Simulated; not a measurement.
# B6Ir: one candidate of a structure search, part 3 of 3

Aim: relax a trial structure of B6Ir and see where it ends.

DFT PBE, scalar-relativistic, plane waves, PAW. Earlier steps stand in the parts before.

## (4) Spin check on a coarse mesh

Contents of input.yaml:

```yaml
crystal:
  lattice:
    - [-2.8161896397, 2.8161896397, 2.8161896397]
    - [2.8161896397, -2.8161896397, 2.8161896397]
    - [2.8161896397, 2.8161896397, -2.8161896397]
  atoms:
    - { symbol: B, position: [0.0, 0.3574962165, 0.3574962165] }
    - { symbol: B, position: [0.0, 0.6425037835, 0.6425037835] }
    - { symbol: B, position: [0.3574962165, 0.0, 0.3574962165] }
    - { symbol: B, position: [0.6425037835, 0.0, 0.6425037835] }
    - { symbol: B, position: [0.3574962165, 0.3574962165, 0.0] }
    - { symbol: B, position: [0.6425037835, 0.6425037835, 0.0] }
    - { symbol: Ir, position: [0.0, 0.0, 0.0], spin: 1.0 }
basis:
  ecutwfc: 420
kpoints:
  mp_grid: { grid: [4, 4, 4] }
hamiltonian:
  xc: pbe
scf:
  occupations: { method: gaussian, width: 0.1 }
  lower_state_search: "off"
output:
  forces: true
  stress: true
  eigenvalues: true
  populations: true
magnetization:
  spin_polarized: true
```

Started as:

```bash
$ dft run input.yaml --threads 1 --pin off --max-ram 2560MiB --backend cpu --events-out ev --progress --plain --runs-dir out
```

What it wrote, shortened:

```text
[...]
SCF converged after 14 iterations
Magnetization: -0.0000 μB (17.5000 up, 17.5000 down)
Absolute magnetization: 0.0000 μB (∫|ρ↑−ρ↓|, with the PAW one-centre terms)
Spin contamination: 0.0000 ħ² per cell (⟨S²⟩ above its minimum at these occupations)
[...]
Free energy (F): -12862.416655 eV
[...]
E sigma→0 (E₀):  -12862.411571 eV
Entropy (-TS):   -0.010168 eV (-1.453 meV/atom)
Fermi energy:    7.210283 eV
[...]
  P = ⅓ Tr σ = -0.2483 GPa (-2.483 kbar)
--- Band table (eV; the first three rows and the last of 16) ---
[... band rows left out ...]
[...]
--- Löwdin populations: 7 sites ---
  site symbol       q [e]    m [muB]
     0      B      3.1434    -0.0000
     1      B      3.1434    -0.0000
     2      B      3.1434    -0.0000
     3      B      3.1434    -0.0000
     4      B      3.1434    -0.0000
     5      B      3.1434    -0.0000
     6     Ir     15.9942    -0.0000
  spilling = 0.004150 (of n_electrons = 35.000000)
```

It took 9.7 s on 1 thread of Intel Xeon at 2.50GHz (Skylake/Cascade Lake), shared host; peak memory 0.37 GiB.

Site by site:

```tsv
atom	Löwdin electrons
B1	3.14
B2	3.14
B3	3.14
B4	3.14
B5	3.14
B6	3.14
Ir7	15.99
```

The same cell is solved with trial moments on Ir. The largest site moment that stays is 0.00 μB and the cell's total 0.00 μB. The workflow keeps spin only above 0.25 μB on a site, so the next run goes without spin.

## (5) Full relaxation

The end of the coarse run is made exact in the group found at a tolerance of 0.06 Å and reduced to its primitive cell.

Changes to input.yaml since step 4:

```diff
@@ -12,3 +12,3 @@
     - { symbol: B, position: [0.6425037835, 0.6425037835, 0.0] }
-    - { symbol: Ir, position: [0.0, 0.0, 0.0], spin: 1.0 }
+    - { symbol: Ir, position: [0.0, 0.0, 0.0] }
 basis:
@@ -16,3 +16,3 @@
 kpoints:
-  mp_grid: { grid: [4, 4, 4] }
+  mp_grid: { grid: [10, 10, 10] }
 hamiltonian:
@@ -21,3 +21,2 @@
   occupations: { method: gaussian, width: 0.1 }
-  lower_state_search: "off"
 output:
@@ -26,4 +25,6 @@
   eigenvalues: true
-  populations: true
-magnetization:
-  spin_polarized: true
+relax:
+  adjacent_minimum: "off"
+  f_tol: 0.01
+  max_steps: 80
+  cell: { stress_tol: 0.05 }
```

Started as:

```bash
$ dft run input.yaml --threads 1 --pin off --max-ram 2560MiB --backend cpu --events-out ev --progress --plain --runs-dir out
```

What it wrote:

```text
Warning: RAYON_NUM_THREADS=1 ignored (pool sized by the plan → 1); use --threads N
Engine: dft, x86_64-unknown-linux-gnu
Pseudopotentials: kind: paw
Pseudopotential: B, paw, valence charge 3, recommended cutoff 420 eV (normal), B.paw
Pseudopotential: Ir, paw, valence charge 17, recommended cutoff 420 eV (normal), Ir.paw
Functional definition: PBE
  parameter kappa = 0.804
  parameter beta = 0.06672455060314922
  exchange = pbe_x(kappa = kappa, mu = beta*pi^2/3)
  correlation = pbe_c(beta = beta)
Crystal: 7 atoms, lattice volume = 89.340 Å³
Basis set: ecut = 420 eV, 1745 PW (Γ), exchange–correlation on 72×72×72 points (8 copies of the dense FFT grid, shifted against one another)
Bands: 25, of which v1, the nominal top of the filled ones, is band 18 counted from 1 (17 counted from 0)
Symmetry: 48 space group operations
Space group: Im-3m (ITA 229), of the structure as read, at distance tolerance 4.5e-5 Å
k-points: 47 of 1000
Non-local potential: B, projectors of the file, l = 0: 2, l = 1: 2, l = 2: 1
Non-local potential: Ir, projectors of the file, l = 0: 3, l = 1: 2, l = 2: 2, l = 3: 1
PAW form: soft (Blöchl's): semilocal exchange-correlation on the pseudo side does not see the compensation charge
PAW one-centre angular grid: B, 110 points (default); XC on 64 Gauss nodes
PAW one-centre angular grid: Ir, 590 points (default); XC on 64 Gauss nodes
Initial density: superposition of atomic densities (neutral atoms: chi_scale 0, normalization atom), corrected by the library's trained network
Initial wavefunctions: pseudopotential atomic-orbital guess
Functional: x = pbe(κ = 0.804, μ = 0.2195149727645171), c = pbe(β = 0.06672455060314922)
SCF iter   1: F=—  HF=-12862.370718 eV  |F-HF|=—  |Δ(HF+E_count)|=         —  Δρ=7.15e-3  dr2=7.53e-2  ethr=1.77e-3  ⟨swp⟩=5.7  Hψ=5152  notcnv=0  defer=13
preconditioner: auto → Kerker (q_TF=auto, 2.334 Å⁻¹)  [metal: Δε(μ)=0.039 eV  Ē_g=7.850 eV  σ=0.100 eV  W_gap=0.21  n_scr=18 (ndim 8)  ℏωp=20.4 eV  f_vac=0.000  D(μ)=2.77/eV (n_scr^D=18)]
SCF iter   2: F=—  HF=-12862.362609 eV  |F-HF|=—  |Δ(HF+E_count)|=   8.11e-3  Δρ=3.81e-3  dr2=1.31e-2  ethr=2.15e-4  ⟨swp⟩=1.0  Hψ=1551  notcnv=0  defer=14
SCF iter   3: F=—  HF=-12862.361920 eV  |F-HF|=—  |Δ(HF+E_count)|=   6.89e-4  Δρ=1.77e-3  dr2=3.89e-3  ethr=3.74e-5  ⟨swp⟩=2.0  Hψ=1684  notcnv=0  defer=14
SCF iter   4: F=—  HF=-12862.361926 eV  |F-HF|=—  |Δ(HF+E_count)|=   5.78e-6  Δρ=4.03e-4  dr2=1.53e-4  ethr=1.11e-5  ⟨swp⟩=2.0  Hψ=1615  notcnv=0  defer=14
SCF iter   5: F=—  HF=-12862.362010 eV  |F-HF|=—  |Δ(HF+E_count)|=   8.34e-5  Δρ=7.56e-5  dr2=5.57e-6  ethr=4.36e-7  ⟨swp⟩=2.1  Hψ=1632  notcnv=0  defer=14
SCF iter   6: F=—  HF=-12862.362019 eV  |F-HF|=—  |Δ(HF+E_count)|=   9.00e-6  Δρ=1.50e-5  dr2=1.55e-7  ethr=1.59e-8  ⟨swp⟩=2.0  Hψ=1614  notcnv=0  defer=14
SCF iter   7: F=-12862.362019 eV  HF=-12862.362019 eV  |F-HF|=4.42e-10  |Δ(HF+E_count)|=   2.45e-7  Δρ=2.64e-6  dr2=6.35e-9  ethr=2.86e-10  ⟨swp⟩=8.4  Hψ=5448  notcnv=0
SCF 1 converged in 7 iterations: F = -12862.362019 eV  dr2 = 6.35e-9
relax step   1: F+E_penalty+E_count = -12862.36201882 eV  Δ(F+E_penalty+E_count) = +0.000e0 eV  max|allowed force component| = 5.027e-2 eV/Å  Δτ_max = 0.0000 Å  P = -0.448 GPa  Ω = 89.340 Å³  (7 SCF iters, dr2 threshold 1.00e-7 eV, accepted)
Crystal: 7 atoms, lattice volume = 89.104 Å³
Initial density: handed on by an earlier stage of this run
Initial wavefunctions: those handed on with the density
iter 1 solved again at ethr=5.45e-7 eV; its pass at ethr=3.10e-3 eV (dr2=1.91e-4 eV) is discarded
SCF iter   1: F=—  HF=-12862.362781 eV  |F-HF|=—  |Δ(HF+E_count)|=         —  Δρ=4.20e-4  dr2=1.92e-4  ethr=5.45e-7  ⟨swp⟩=2.2  Hψ=5969  notcnv=0
preconditioner: auto → Kerker (q_TF=auto, 2.335 Å⁻¹)  [metal: Δε(μ)=0.047 eV  Ē_g=7.828 eV  σ=0.100 eV  W_gap=0.25  n_scr=18 (ndim 8)  ℏωp=20.4 eV  f_vac=0.000  D(μ)=2.67/eV (n_scr^D=18)]
SCF iter   2: F=—  HF=-12862.362741 eV  |F-HF|=—  |Δ(HF+E_count)|=   3.96e-5  Δρ=2.08e-4  dr2=4.15e-5  ethr=5.45e-7  ⟨swp⟩=2.3  Hψ=1472  notcnv=0
SCF iter   3: F=—  HF=-12862.362728 eV  |F-HF|=—  |Δ(HF+E_count)|=   1.27e-5  Δρ=8.87e-5  dr2=9.22e-6  ethr=1.19e-7  ⟨swp⟩=2.6  Hψ=1841  notcnv=0
SCF iter   4: F=-12862.362726 eV  HF=-12862.362726 eV  |F-HF|=1.14e-7  |Δ(HF+E_count)|=   2.67e-6  Δρ=1.89e-5  dr2=3.42e-7  ethr=1.43e-9  ⟨swp⟩=3.7  Hψ=4868  notcnv=0
SCF 2 converged in 4 iterations: F = -12862.362726 eV  dr2 = 3.42e-7
relax step   2: F+E_penalty+E_count = -12862.36272583 eV  Δ(F+E_penalty+E_count) = -7.070e-4 eV  max|allowed force component| = 2.335e-2 eV/Å  Δτ_max = 0.0004 Å  P = -0.062 GPa  Ω = 89.104 Å³  energy of the carried Pulay correction = +2.340e-4 eV  (4 SCF iters, dr2 threshold 5.01e-7 eV, accepted)
Crystal: 7 atoms, lattice volume = 89.064 Å³
iter 1 solved again at ethr=6.18e-8 eV; its pass at ethr=3.10e-3 eV (dr2=2.16e-5 eV) is discarded
SCF iter   1: F=—  HF=-12862.362798 eV  |F-HF|=—  |Δ(HF+E_count)|=         —  Δρ=1.40e-4  dr2=2.17e-5  ethr=6.18e-8  ⟨swp⟩=1.1  Hψ=5071  notcnv=0
preconditioner: auto → Kerker (q_TF=auto, 2.335 Å⁻¹)  [metal: Δε(μ)=0.047 eV  Ē_g=7.830 eV  σ=0.100 eV  W_gap=0.25  n_scr=18 (ndim 8)  ℏωp=20.4 eV  f_vac=0.000  D(μ)=2.67/eV (n_scr^D=18)]
SCF iter   2: F=—  HF=-12862.362797 eV  |F-HF|=—  |Δ(HF+E_count)|=   1.15e-6  Δρ=6.88e-5  dr2=4.13e-6  ethr=6.18e-8  ⟨swp⟩=2.3  Hψ=1434  notcnv=0
SCF iter   3: F=—  HF=-12862.362796 eV  |F-HF|=—  |Δ(HF+E_count)|=   1.05e-6  Δρ=2.96e-5  dr2=9.50e-7  ethr=1.18e-8  ⟨swp⟩=2.3  Hψ=1812  notcnv=0
SCF iter   4: F=—  HF=-12862.362796 eV  |F-HF|=—  |Δ(HF+E_count)|=   2.09e-7  Δρ=6.03e-6  dr2=3.58e-8  ethr=2.71e-9  ⟨swp⟩=2.1  Hψ=1728  notcnv=0
SCF iter   5: F=-12862.362796 eV  HF=-12862.362796 eV  |F-HF|=7.97e-10  |Δ(HF+E_count)|=   2.00e-8  Δρ=9.69e-7  dr2=7.82e-10  ethr=9.73e-11  ⟨swp⟩=4.0  Hψ=3601  notcnv=0
SCF 3 converged in 5 iterations: F = -12862.362796 eV  dr2 = 7.82e-10
relax step   3: F+E_penalty+E_count = -12862.36279608 eV  Δ(F+E_penalty+E_count) = -7.025e-5 eV  max|allowed force component| = 1.145e-3 eV/Å  Δτ_max = 0.0004 Å  P = -0.001 GPa  Ω = 89.064 Å³  energy of the carried Pulay correction = +2.730e-4 eV  (5 SCF iters, dr2 threshold 3.41e-8 eV, accepted)
Initial wavefunctions: pseudopotential atomic-orbital guess (no wavefunctions were taken with the density)
iter 1 solved again at ethr=7.86e-8 eV; its pass at ethr=3.10e-3 eV (dr2=2.75e-5 eV) is discarded
SCF iter   1: F=—  HF=-12862.362457 eV  |F-HF|=—  |Δ(HF+E_count)|=         —  Δρ=9.18e-6  dr2=1.03e-8  ethr=7.86e-8  ⟨swp⟩=3.2  Hψ=8062  notcnv=0
SCF iter   2: F=—  HF=-12862.362464 eV  |F-HF|=—  |Δ(HF+E_count)|=   6.69e-6  Δρ=4.91e-6  dr2=2.93e-9  ethr=2.93e-11  ⟨swp⟩=3.0  Hψ=2265  notcnv=0
SCF iter   3: F=—  HF=-12862.362464 eV  |F-HF|=—  |Δ(HF+E_count)|=   1.41e-8  Δρ=4.66e-7  dr2=2.06e-10  ethr=8.37e-12  ⟨swp⟩=2.0  Hψ=2002  notcnv=0
SCF iter   4: F=—  HF=-12862.362464 eV  |F-HF|=—  |Δ(HF+E_count)|=  6.18e-11  Δρ=3.71e-7  dr2=2.24e-10  ethr=1.00e-12  ⟨swp⟩=5.7  Hψ=4633  notcnv=0
SCF iter   5: F=-12862.362464 eV  HF=-12862.362464 eV  |F-HF|=1.82e-12  |Δ(HF+E_count)|=  2.18e-11  Δρ=7.76e-8  dr2=7.66e-12  ethr=1.00e-12  ⟨swp⟩=3.0  Hψ=4049  notcnv=0
SCF 4 converged in 5 iterations: F = -12862.362464 eV  dr2 = 7.66e-12
relax step   4: F+E_penalty+E_count = -12862.36246355 eV  Δ(F+E_penalty+E_count) = +3.325e-4 eV  max|allowed force component| = 1.140e-3 eV/Å  Δτ_max = 0.0000 Å  P = -0.004 GPa  Ω = 89.064 Å³  stress off target by 4.08e-3 GPa  SCF on the basis re-selected at this cell (its energy is not comparable with the rows above)  (5 SCF iters)
basis re-selected at this cell: Δ(F+E_penalty+E_count) = +3.325e-4 eV, ΔP = -0.003 GPa vs the last step (what re-selecting the basis moved, of the pressure what is left beyond the Pulay correction that the steps carried, after the strain that the cell walked since its last selection, with what the two solves' SCF thresholds leave and, on support functions, any second-order correction that the steps lacked; it is no measure of the basis error at this ecutwfc). This SCF's stress stands 4.08e-3 GPa from its target on what of the cell is left free (relax.cell.stress_tol is 5.00e-2 GPa) and its largest allowed force component is 1.14e-3 eV/Å (relax.f_tol is 1.00e-2 eV/Å): within both
SCF converged after 5 iterations
Free energy (F): -12862.362464 eV
Harris-Foulkes:  -12862.362464 eV  (|F-HF|=1.82e-12)
Internal energy: -12862.349113 eV  (E = F + TS)
E sigma→0 (E₀):  -12862.355788 eV
Entropy (-TS):   -0.013351 eV (-1.907 meV/atom)
Fermi energy:    7.118616 eV
--- Per-component energies (eV) ---
  E_band       = -362.572922
  E_kinetic    = 872.364999
  E_local      = -2784.544975  (includes V_loc(G=0)·N_el)
  E_nonlocal   = 151.544559
  E_hartree    = 1078.238178
  E_xc         = -447.423712
  E_vxc        = -511.114220  (∫ρ·V_xc dr)
  E_paw        = -9694.287543  (= ΣΔE_a)
  E_vpaw       = -247.299633  (= ΣTr[D̂ρ^β])
  E_aug_tail   = 0.000066  (compensation charges beyond the density's cutoff)
  E_ewald      = -2038.240685
  E_smearing   = -0.013351  (= −TS)
  E_closure    = 0.000000  (closes the sum)
  Σ components = -12862.362464   (vs F -12862.362464, Δ=0.00e0)
--- Forces (eV/Å), atoms counted from 1 ---
  atom   1  B     -0.00114025    -0.00000000    -0.00000000
  atom   2  B      0.00114025     0.00000000     0.00000000
  atom   3  B      0.00000000    -0.00114025     0.00000000
  atom   4  B      0.00000000     0.00114025    -0.00000000
  atom   5  B      0.00000000    -0.00000000    -0.00114025
  atom   6  B     -0.00000000     0.00000000     0.00114025
  atom   7  Ir     0.00000000    -0.00000000    -0.00000000
  max |Σ_I F_I| component: 3.94e-17 eV/Å
--- Stress (GPa, compression-positive) ---
       -0.004077      -0.000000       0.000000
        0.000000      -0.004077       0.000000
        0.000000       0.000000      -0.004077
  P = ⅓ Tr σ = -0.0041 GPa (-0.041 kbar)
--- Band table (eV; the first three rows and the last of 47) ---
  k-point 0: bands = ["-85.5363", "-42.4705", "-42.4705", "-42.4705", "-3.8849", "-0.0451", "-0.0451", "2.0571", "2.0571", "2.0864", "3.0261", "3.0261", "3.0261", "4.3037", "4.3037", "4.3037", "5.0440", "5.0440", "5.0440", "10.0063", "10.0063", "10.0063", "11.1589", "11.1589", "11.1589"]
  k-point 1: bands = ["-85.5363", "-42.4705", "-42.4705", "-42.4705", "-3.8056", "-0.1218", "-0.0357", "1.7785", "1.8941", "2.0423", "2.8893", "2.9241", "3.0490", "4.2664", "4.5041", "4.5350", "5.1769", "5.2527", "5.3868", "9.8332", "9.9034", "10.0278", "11.1904", "11.2690", "11.2858"]
  k-point 2: bands = ["-85.5363", "-42.4706", "-42.4705", "-42.4705", "-3.5702", "-0.3550", "-0.0019", "1.1309", "1.5390", "1.9821", "2.6103", "2.8673", "3.1181", "4.1581", "4.9271", "4.9397", "5.5796", "5.7284", "6.1575", "9.5287", "9.6084", "10.1391", "11.2875", "11.4720", "11.5846"]
  k-point 46: bands = ["-85.5362", "-42.4706", "-42.4706", "-42.4706", "-1.6940", "-1.6940", "-0.8934", "1.8682", "1.8682", "1.9474", "1.9474", "1.9474", "2.8921", "3.4988", "3.4988", "3.4988", "7.2614", "7.2614", "7.2614", "10.5224", "10.5224", "10.5224", "12.5700", "12.5700", "12.5700"]
--- Relaxed structure (3 steps of the walk, 3 accepted, 1 SCFs on fresh bases) ---
  F+E_penalty+E_count = -12862.36246355 eV   max|allowed force component| = 1.140e-3 eV/Å   (the final SCF, on the basis selected at the relaxed cell)
  cell:  # Å, volume = 89.0644 Å³
    - [-2.8132917693134196, 2.8132917693134196, 2.8132917693134196]
    - [2.8132917693134196, -2.8132917693134196, 2.8132917693134196]
    - [2.8132917693134196, 2.8132917693134196, -2.8132917693134196]
  atoms:
    - { symbol: B, position: [-1.7874491582043377e-20, 0.3576369385844652, 0.3576369385844652] }
    - { symbol: B, position: [-1.7874491582043404e-20, 0.6423630614155349, 0.6423630614155349] }
    - { symbol: B, position: [0.3576369385844652, -9.624726236484959e-21, 0.3576369385844652] }
    - { symbol: B, position: [0.6423630614155349, -9.624726236484885e-21, 0.6423630614155349] }
    - { symbol: B, position: [0.3576369385844652, 0.3576369385844652, -8.249765345558489e-21] }
    - { symbol: B, position: [0.6423630614155349, 0.6423630614155349, -8.249765345558517e-21] }
    - { symbol: Ir, position: [-1.787449158204343e-20, -9.624726236484945e-21, -8.249765345558519e-21] }
```

It took 41 s on 1 thread of Intel Xeon at 2.50GHz (Skylake/Cascade Lake), shared host; peak memory 0.44 GiB.

Relaxation path:

| step | E - E(step 1) (eV/cell) | largest force component (eV/Å) | pressure (GPa) | volume (Å³) |
| --- | --- | --- | --- | --- |
| 1 | 0.0000 | 0.0503 | -0.45 | 89.34 |
| 2 | -0.0007 | 0.0233 | -0.06 | 89.10 |
| 3 | -0.0008 | 0.0011 | 0.00 | 89.06 |
| 4 | -0.0004 | 0.0011 | 0.00 | 89.06 |

Step 1 is the start. Step 4 repeats the geometry before it on a plane-wave basis chosen anew for that cell, so its energy need not be comparable with the rows above.

Lengths and angles in the start's conventional setting:

|  | before | after | change |
| --- | --- | --- | --- |
| a (Å) | 5.632 | 5.627 | -0.1 % |
| b (Å) | 5.632 | 5.627 | -0.1 % |
| c (Å) | 5.632 | 5.627 | -0.1 % |
| volume (Å³/atom) | 12.76 | 12.72 | -0.3 % |
| shortest distance (Å) | 1.605 | 1.602 | -0.2 % |
| space group (0.01 Å) | Im-3m | Im-3m | same |

Forces and stress were held to the start's 48 operations: a distortion of lower symmetry was not tested.

## (6) Variant: xc_grid 1

Contents of input.yaml:

```yaml
crystal:
  lattice:
    - [-2.8132917693, 2.8132917693, 2.8132917693]
    - [2.8132917693, -2.8132917693, 2.8132917693]
    - [2.8132917693, 2.8132917693, -2.8132917693]
  atoms:
    - { symbol: B, position: [0.0, 0.3576369386, 0.3576369386] }
    - { symbol: B, position: [0.0, 0.6423630614, 0.6423630614] }
    - { symbol: B, position: [0.3576369386, 0.0, 0.3576369386] }
    - { symbol: B, position: [0.6423630614, 0.0, 0.6423630614] }
    - { symbol: B, position: [0.3576369386, 0.3576369386, 0.0] }
    - { symbol: B, position: [0.6423630614, 0.6423630614, 0.0] }
    - { symbol: Ir, position: [0.0, 0.0, 0.0] }
basis:
  ecutwfc: 420
  xc_grid: 1
kpoints:
  mp_grid: { grid: [10, 10, 10] }
hamiltonian:
  xc: pbe
scf:
  occupations: { method: gaussian, width: 0.1 }
output:
  forces: true
  eigenvalues: true
  stress: true
```

Started as:

```bash
$ dft run input.yaml --threads 1 --pin off --max-ram 2560MiB --backend cpu --events-out ev --progress --plain --runs-dir out
```

What it wrote, shortened:

```text
Warning: RAYON_NUM_THREADS=1 ignored (pool sized by the plan → 1); use --threads N
[...]
Pseudopotentials: kind: paw
Pseudopotential: B, paw, valence charge 3, recommended cutoff 420 eV (normal), B.paw
Pseudopotential: Ir, paw, valence charge 17, recommended cutoff 420 eV (normal), Ir.paw
Functional definition: PBE
[...]
Crystal: 7 atoms, lattice volume = 89.064 Å³
Basis set: ecut = 420 eV, 1745 PW (Γ)
[...]
  atom   4  B     -0.00000000     0.00115472    -0.00000000
  atom   5  B      0.00000000     0.00000000    -0.00115472
  atom   6  B      0.00000000     0.00000000     0.00115472
  atom   7  Ir     0.00000000    -0.00000000    -0.00000000
[...]
--- Stress (GPa, compression-positive) ---
       -0.004016       0.000000      -0.000000
       -0.000000      -0.004016      -0.000000
        0.000000       0.000000      -0.004016
  P = ⅓ Tr σ = -0.0040 GPa (-0.040 kbar)
--- Band table (eV; the first three rows and the last of 47) ---
[... band rows left out ...]
[...]
```

Wall time 10 s (1 thread of Intel Xeon at 2.50GHz (Skylake/Cascade Lake), shared host); peak memory 0.4 GiB.

```tsv
run	ending	energy change	pressure (GPa)	gap (eV)	force (eV/Å)	cycles	time
step 5	converged	0	0.0	0.00	0.00	-	41 s
variant	converged	0.0 meV/atom	0.0	0.00	0.00	7	10 s
```

Changing the numerical grids leaves the energy as it was (0.0 meV/atom).

## (7) Summary of results

The summary covers parts 1 to 3. Changes of volume or cell count from the first structure of part 1.

| quantity | value |
| --- | --- |
| symmetry at the end (tolerance 0.05 Å) | space group Im-3m (No. 229) |
| conventional cell | a = 5.627 Å, b = 5.627 Å, c = 5.627 Å, α = 90.00°, β = 90.00°, γ = 90.00° |
| volume | 12.72 Å³/atom |
| energy over the elements | +1.21 eV/atom |
| gap on the mesh | none (metal) |

**Reading.** The space group Im-3m (No. 229) is kept, and the volume per atom grows by 10.4 % from the first guess. The formation energy is positive, so the separate elements lie lower. No finished test with a distortion of lower symmetry is shown, so the end may be a saddle point. The runs treat Ir without spin-orbit coupling. Where forces pass 15 eV/Å atoms stand far too close, the PAW spheres overlap strongly and those numbers are rough. Other magnetic orders were not searched.
